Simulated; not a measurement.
# C₄H₁₃N₂OY: a spread of methods and bases, part 2 of 2

Gaussian basis; the settings change from run to run. Earlier steps stand in the parts before.

## Step 7: PBE0-DH/def2-TZVPP

Options: coordinates scaled by 1.25, high accuracy.

in.yaml reads:

```yaml
crystal:
  periodic: [false, false, false]
  atoms:
    - {symbol: C, position_ang: [1.088063, -1.993017, -2.250149]}
    - {symbol: N, position_ang: [0.755728, -0.225883, -2.213643]}
    - {symbol: C, position_ang: [1.141055, 0.531128, -3.803371]}
    - {symbol: Y, position_ang: [-0.186187, 1.233772, -0.150932]}
    - {symbol: O, position_ang: [-0.543199, 3.729648, -0.452037]}
    - {symbol: N, position_ang: [-0.738177, 0.081830, 2.224983]}
    - {symbol: C, position_ang: [-0.571017, -1.647628, 2.688950]}
    - {symbol: C, position_ang: [-1.358287, 1.058050, 3.607584]}
    - {symbol: H, position_ang: [0.341013, -2.647240, -3.206449]}
    - {symbol: H, position_ang: [0.798021, -2.578432, -1.045905]}
    - {symbol: H, position_ang: [2.409599, -2.272363, -2.526074]}
    - {symbol: H, position_ang: [2.465088, 0.371033, -4.152339]}
    - {symbol: H, position_ang: [0.396363, -0.004125, -4.832628]}
    - {symbol: H, position_ang: [0.889364, 1.878149, -3.780997]}
    - {symbol: H, position_ang: [-0.714071, 4.900742, -0.571089]}
    - {symbol: H, position_ang: [0.303771, -1.826216, 3.739439]}
    - {symbol: H, position_ang: [-0.101670, -2.399536, 1.644465]}
    - {symbol: H, position_ang: [-1.770696, -2.203766, 3.079002]}
    - {symbol: H, position_ang: [-0.521570, 1.007055, 4.702032]}
    - {symbol: H, position_ang: [-2.595351, 0.629025, 4.038928]}
    - {symbol: H, position_ang: [-1.487816, 2.377761, 3.260229]}
basis:
  gaussian: {orbitals: def2-TZVPP}
hamiltonian: {xc: {name: PBE0-DH}}
accuracy: high
output: {forces: true}
```

Started as:

```console
$ dft run in.yaml --threads 4 --pin off --events-out ev --progress --plain --max-ram 66560MiB --backend cuda --devices 0, --max-vram 37GiB
```

What it wrote, shortened:

```text
Functional definition: PBE0-DH
  name "PBE0-DH"
  cite "Brémond & Adamo, J. Chem. Phys. 135, 024106 (2011) doi:10.1063/1.3604569"
  cite "Perdew, Burke & Ernzerhof, Phys. Rev. Lett. 77, 3865 (1996) doi:10.1103/PhysRevLett.77.3865"
[...]
8375 factors; integrals over basis functions are off by at most 2.6e-7 eV
[...]
mean field -10396.59554277 eV, -382.0678391314 hartree, gradient 8.9e-8 eV, S^2 0.000000; 0 other end points of the search recorded, 0 dependent functions left out
7 core orbitals not correlated: weight in the atoms' cores, before any rotation towards them, 1.000 or more for the frozen orbitals, at most 0.000 for the correlated occupied ones
reference -10396.59554706 eV, -382.0678392888 hartree; 28, 28 occupied and 420, 420 virtual orbitals, 8375 factors
second order -60.17399460 eV of doubles, -0.00000000 eV of singles
[...]
Atom 11 at     2.465088     0.371033    -4.152339 Å, force    -4.496973     0.467697     1.355461 eV/Å
Atom 12 at     0.396363    -0.004125    -4.832628 Å, force     2.455261     1.728250     3.641703 eV/Å
Atom 13 at     0.889364     1.878149    -3.780997 Å, force     0.781206    -4.669853     0.200438 eV/Å
Atom 14 at    -0.714071     4.900742    -0.571089 Å, force     0.927260    -6.374486     0.664030 eV/Å
Atom 15 at     0.303771    -1.826216     3.739439 Å, force    -2.952856     0.796405    -3.599948 eV/Å
Atom 16 at    -0.101670    -2.399536     1.644465 Å, force    -1.609347     2.833273     3.436506 eV/Å
Atom 17 at    -1.770696    -2.203766     3.079002 Å, force     4.017601     2.065138    -1.380818 eV/Å
Atom 18 at    -0.521570     1.007055     4.702032 Å, force    -2.742413     0.075946    -3.840047 eV/Å
Atom 19 at    -2.595351     0.629025     4.038928 Å, force     4.226249     1.346002    -1.611831 eV/Å
Atom 20 at    -1.487816     2.377761     3.260229 Å, force     0.543759    -4.612135     0.929363 eV/Å
Dipole moment:    -0.002650    -0.025852     0.007889 e Å
```

Run time: 33 s. Hardware: 1 × H100 (card shared with other runs) with 4 threads of AMD EPYC 7R13, shared host; peak host memory 7 GiB.

Largest force 6.476 eV/Å, dipole 0.13 D.

## Step 8: revPBE/def2-mTZVPP

in.yaml reads:

```yaml
crystal:
  periodic: [false, false, false]
  atoms:
    - {symbol: C, position_ang: [0.870450, -1.594414, -1.800119]}
    - {symbol: N, position_ang: [0.604583, -0.180707, -1.770914]}
    - {symbol: C, position_ang: [0.912844, 0.424902, -3.042697]}
    - {symbol: Y, position_ang: [-0.148950, 0.987018, -0.120746]}
    - {symbol: O, position_ang: [-0.434559, 2.983719, -0.361630]}
    - {symbol: N, position_ang: [-0.590541, 0.065464, 1.779987]}
    - {symbol: C, position_ang: [-0.456813, -1.318102, 2.151160]}
    - {symbol: C, position_ang: [-1.086630, 0.846440, 2.886067]}
    - {symbol: H, position_ang: [0.272810, -2.117792, -2.565159]}
    - {symbol: H, position_ang: [0.638417, -2.062746, -0.836724]}
    - {symbol: H, position_ang: [1.927679, -1.817890, -2.020859]}
    - {symbol: H, position_ang: [1.972071, 0.296826, -3.321871]}
    - {symbol: H, position_ang: [0.317091, -0.003300, -3.866103]}
    - {symbol: H, position_ang: [0.711491, 1.502519, -3.024798]}
    - {symbol: H, position_ang: [-0.571257, 3.920594, -0.456871]}
    - {symbol: H, position_ang: [0.243017, -1.460973, 2.991551]}
    - {symbol: H, position_ang: [-0.081336, -1.919629, 1.315572]}
    - {symbol: H, position_ang: [-1.416557, -1.763013, 2.463201]}
    - {symbol: H, position_ang: [-0.417256, 0.805644, 3.761626]}
    - {symbol: H, position_ang: [-2.076281, 0.503220, 3.231142]}
    - {symbol: H, position_ang: [-1.190252, 1.902209, 2.608183]}
basis:
  gaussian: {orbitals: def2-mTZVPP}
hamiltonian: {xc: {name: revPBE}}
output: {forces: true}
```

Started as:

```console
$ dft run in.yaml --threads 4 --pin off --events-out ev --progress --plain --max-ram 66560MiB --backend cpu
```

What it wrote, shortened:

```text
Functional definition: revPBE
  name "revPBE"
  cite "Zhang & Yang, Phys. Rev. Lett. 80, 890 (1998) doi:10.1103/PhysRevLett.80.890"
  cite "Perdew, Burke & Ernzerhof, Phys. Rev. Lett. 77, 3865 (1996) doi:10.1103/PhysRevLett.77.3865"
[...]
2285 factors; their error is unknown
[...]
mean field -10433.78554318 eV, -383.4345464380 hartree, gradient 3.9e-5 eV, S^2 0.000000; 0 other end points of the search recorded, 0 dependent functions left out
[...]
reference -10433.78565432 eV, -383.4345505222 hartree; 35, 35 occupied and 211, 211 virtual orbitals, 2285 factors
Total energy: -10433.78565432 eV, -383.4345505222 hartree
Atom 0 at     0.870450    -1.594414    -1.800119 Å, force     0.054378    -0.334813     0.020912 eV/Å
Atom 1 at     0.604583    -0.180707    -1.770914 Å, force    -0.107228     0.150220     0.240458 eV/Å
[...]
Atom 11 at     1.972071     0.296826    -3.321871 Å, force     0.284138    -0.015345    -0.100157 eV/Å
Atom 12 at     0.317091    -0.003300    -3.866103 Å, force    -0.151645    -0.094921    -0.243288 eV/Å
Atom 13 at     0.711491     1.502519    -3.024798 Å, force    -0.045738     0.273282    -0.011344 eV/Å
Atom 14 at    -0.571257     3.920594    -0.456871 Å, force    -0.088260     0.597891    -0.057389 eV/Å
Atom 15 at     0.243017    -1.460973     2.991551 Å, force     0.189548    -0.071754     0.224177 eV/Å
Atom 16 at    -0.081336    -1.919629     1.315572 Å, force     0.091632    -0.165801    -0.191673 eV/Å
Atom 17 at    -1.416557    -1.763013     2.463201 Å, force    -0.247624    -0.151409     0.084516 eV/Å
Atom 18 at    -0.417256     0.805644     3.761626 Å, force     0.165620     0.010770     0.252259 eV/Å
Atom 19 at    -2.076281     0.503220     3.231142 Å, force    -0.272009    -0.069474     0.112405 eV/Å
Atom 20 at    -1.190252     1.902209     2.608183 Å, force    -0.031202     0.268100    -0.054966 eV/Å
Dipole moment:    -0.010489     0.040319     0.000498 e Å
```

Wall time 3.9 s (4 threads of AMD EPYC 7R13, shared host).

Largest force 0.607 eV/Å, dipole 0.20 D.

## Step 9: wB97X-V/def2-SVP

Set apart from the defaults: atoms shaken by 0.03 Å, the search for lower states set to full.

in.yaml reads:

```yaml
crystal:
  periodic: [false, false, false]
  atoms:
    - {symbol: C, position_ang: [0.838074, -1.608496, -1.816305]}
    - {symbol: N, position_ang: [0.602935, -0.226471, -1.725789]}
    - {symbol: C, position_ang: [0.891503, 0.410954, -3.045147]}
    - {symbol: Y, position_ang: [-0.149131, 0.997583, -0.168701]}
    - {symbol: O, position_ang: [-0.420875, 2.954428, -0.383351]}
    - {symbol: N, position_ang: [-0.566902, 0.078444, 1.782368]}
    - {symbol: C, position_ang: [-0.470458, -1.342427, 2.117681]}
    - {symbol: C, position_ang: [-1.151744, 0.819879, 2.988953]}
    - {symbol: H, position_ang: [0.257982, -2.143407, -2.584928]}
    - {symbol: H, position_ang: [0.637490, -2.033868, -0.806673]}
    - {symbol: H, position_ang: [1.896438, -1.876338, -2.069319]}
    - {symbol: H, position_ang: [1.907439, 0.277914, -3.339707]}
    - {symbol: H, position_ang: [0.299121, -0.054659, -3.879781]}
    - {symbol: H, position_ang: [0.690745, 1.510926, -2.989517]}
    - {symbol: H, position_ang: [-0.611107, 3.909070, -0.517538]}
    - {symbol: H, position_ang: [0.219740, -1.439416, 2.989599]}
    - {symbol: H, position_ang: [-0.044952, -1.968375, 1.285506]}
    - {symbol: H, position_ang: [-1.410257, -1.726545, 2.424500]}
    - {symbol: H, position_ang: [-0.456728, 0.790411, 3.761799]}
    - {symbol: H, position_ang: [-2.074207, 0.461295, 3.210484]}
    - {symbol: H, position_ang: [-1.170597, 1.878102, 2.611914]}
basis:
  gaussian: {orbitals: def2-SVP}
hamiltonian: {xc: {name: wB97X-V}}
scf: {lower_state_search: full}
```

Launched as before.

What it wrote, shortened:

```text
Functional definition: wB97X-V
  name "wB97X-V"
  cite "Mardirossian & Head-Gordon, Phys. Chem. Chem. Phys. 16, 9904 (2014) doi:10.1039/C3CP54374A"
  cite "Becke, J. Chem. Phys. 107, 8554 (1997) doi:10.1063/1.475007"
  cite "Vydrov & Van Voorhis, J. Chem. Phys. 133, 244103 (2010) doi:10.1063/1.3521275"
[...]
      + integral(e_c_pw_opposite_spin*poly(b97_u_opposite, cos0, cos1)) + vv10(b, c)
2180 factors; their error is unknown
551 factors; integrals over basis functions are off by at most 2.5e-5 eV
[...]
mean field -10421.60751865 eV, -382.9870122909 hartree, gradient 4.9e-5 eV, S^2 0.000000; 3 other end points of the search recorded, 0 dependent functions left out
reference -10421.60751472 eV, -382.9870121466 hartree; 35, 35 occupied and 159, 159 virtual orbitals, 2180 factors
Total energy: -10421.60751472 eV, -382.9870121466 hartree
```

Wall time 25 s (4 threads of AMD EPYC 7R13, shared host).

## Step 10: SVWN5/def2-SVP

Options: a grid of angular degree 47.

in.yaml reads:

```yaml
crystal:
  periodic: [false, false, false]
  atoms:
    - {symbol: C, position_ang: [0.870450, -1.594414, -1.800119]}
    - {symbol: N, position_ang: [0.604583, -0.180707, -1.770914]}
    - {symbol: C, position_ang: [0.912844, 0.424902, -3.042697]}
    - {symbol: Y, position_ang: [-0.148950, 0.987018, -0.120746]}
    - {symbol: O, position_ang: [-0.434559, 2.983719, -0.361630]}
    - {symbol: N, position_ang: [-0.590541, 0.065464, 1.779987]}
    - {symbol: C, position_ang: [-0.456813, -1.318102, 2.151160]}
    - {symbol: C, position_ang: [-1.086630, 0.846440, 2.886067]}
    - {symbol: H, position_ang: [0.272810, -2.117792, -2.565159]}
    - {symbol: H, position_ang: [0.638417, -2.062746, -0.836724]}
    - {symbol: H, position_ang: [1.927679, -1.817890, -2.020859]}
    - {symbol: H, position_ang: [1.972071, 0.296826, -3.321871]}
    - {symbol: H, position_ang: [0.317091, -0.003300, -3.866103]}
    - {symbol: H, position_ang: [0.711491, 1.502519, -3.024798]}
    - {symbol: H, position_ang: [-0.571257, 3.920594, -0.456871]}
    - {symbol: H, position_ang: [0.243017, -1.460973, 2.991551]}
    - {symbol: H, position_ang: [-0.081336, -1.919629, 1.315572]}
    - {symbol: H, position_ang: [-1.416557, -1.763013, 2.463201]}
    - {symbol: H, position_ang: [-0.417256, 0.805644, 3.761626]}
    - {symbol: H, position_ang: [-2.076281, 0.503220, 3.231142]}
    - {symbol: H, position_ang: [-1.190252, 1.902209, 2.608183]}
basis:
  gaussian: {orbitals: def2-SVP, final_grid: {core_spheres: 20, valence_spheres: 16, degree: 47}}
hamiltonian: {xc: {name: SVWN5}}
```

Launched as before.

What it wrote:

```text
Functional definition: SVWN5
  name "SVWN5"
  cite "Dirac, Proc. Camb. Phil. Soc. 26, 376 (1930) doi:10.1017/S0305004100016108"
  cite "Slater, Phys. Rev. 81, 385 (1951) doi:10.1103/PhysRev.81.385"
  cite "Vosko, Wilk & Nusair, Can. J. Phys. 58, 1200 (1980) doi:10.1139/p80-159"
  exchange = slater_x
  correlation = vwn5_c
2162 factors; their error is unknown
mean field evaluation 1: about -10310.2535 eV, gradient 1.2e2 eV
mean field evaluation 2: about -10064.0803 eV, gradient 3.0e2 eV
mean field evaluation 4: about -10341.5000 eV, gradient 2.6e1 eV
mean field evaluation 8: about -10342.9334 eV, gradient 3.8e-1 eV
mean field evaluation 16: about -10342.8493 eV, gradient 4.2e-3 eV
mean field -10342.84926461 eV, -380.0926998393 hartree, gradient 8.7e-5 eV, S^2 0.000000; 0 other end points of the search recorded, 0 dependent functions left out
reference -10342.84934013 eV, -380.0927026147 hartree; 35, 35 occupied and 159, 159 virtual orbitals, 2162 factors
Total energy: -10342.84934013 eV, -380.0927026147 hartree
```

Wall time 2.2 s (4 threads of AMD EPYC 7R13, shared host).

## Step 11: The runs in one table

```csv
level,charge,multiplicity,geometry,functions,energy (eV),time
r2SCANh/def2-TZVPP,0,1,relaxed,455,-10431.123,10 s
B2PLYP/def2-SVP,-1,2,relaxed,194,-10412.644,10 s
LC-wPBE/ANO-RCC-VTZP,1,2,relaxed,460,-101486.201,25 s
PBE/ANO-RCC-VTZP,0,1,relaxed,460,-101486.815,12 s
wB97/def2-TZVPD,-1,2,relaxed,419,-10434.457,25 s
PBE0-DH/def2-TZVPP,0,1,scaled,455,-10404.117,33 s
revPBE/def2-mTZVPP,0,1,relaxed,246,-10433.786,3.9 s
wB97X-V/def2-SVP,0,1,shaken,194,-10421.608,25 s
SVWN5/def2-SVP,0,1,relaxed,194,-10342.849,2.2 s
```

## Step 12: Summary of results

This closing draws on all 2 parts.

| quantity | value |
| --- | --- |
| runs | 9 |
| quickest | SVWN5/def2-SVP, 2.2 s |
| slowest | PBE0-DH/def2-TZVPP, 33 s |
| spread of total energies, same state and geometry | 91144.0 eV |
| dipole, same state and geometry | 0.20 to 0.39 D |

What this shows: PBE0-DH/def2-TZVPP took 15 times as long as SVWN5/def2-SVP. The jobs differ in tasks and options as well as level. The totals spread over 91144 eV; they can't be compared across methods or bases. Some of these runs are scalar-relativistic and others not, which shifts the totals of all-electron atoms past neon by several eV an atom and more; core potentials, where a basis has them, take the core out of the total altogether. At the PBE0-D4/def2-TZVP geometry and in the same state, the sound runs without point charges leave forces up to 0.61 eV/Å (revPBE/def2-mTZVPP), against 6.5 eV/Å where the atoms were moved.
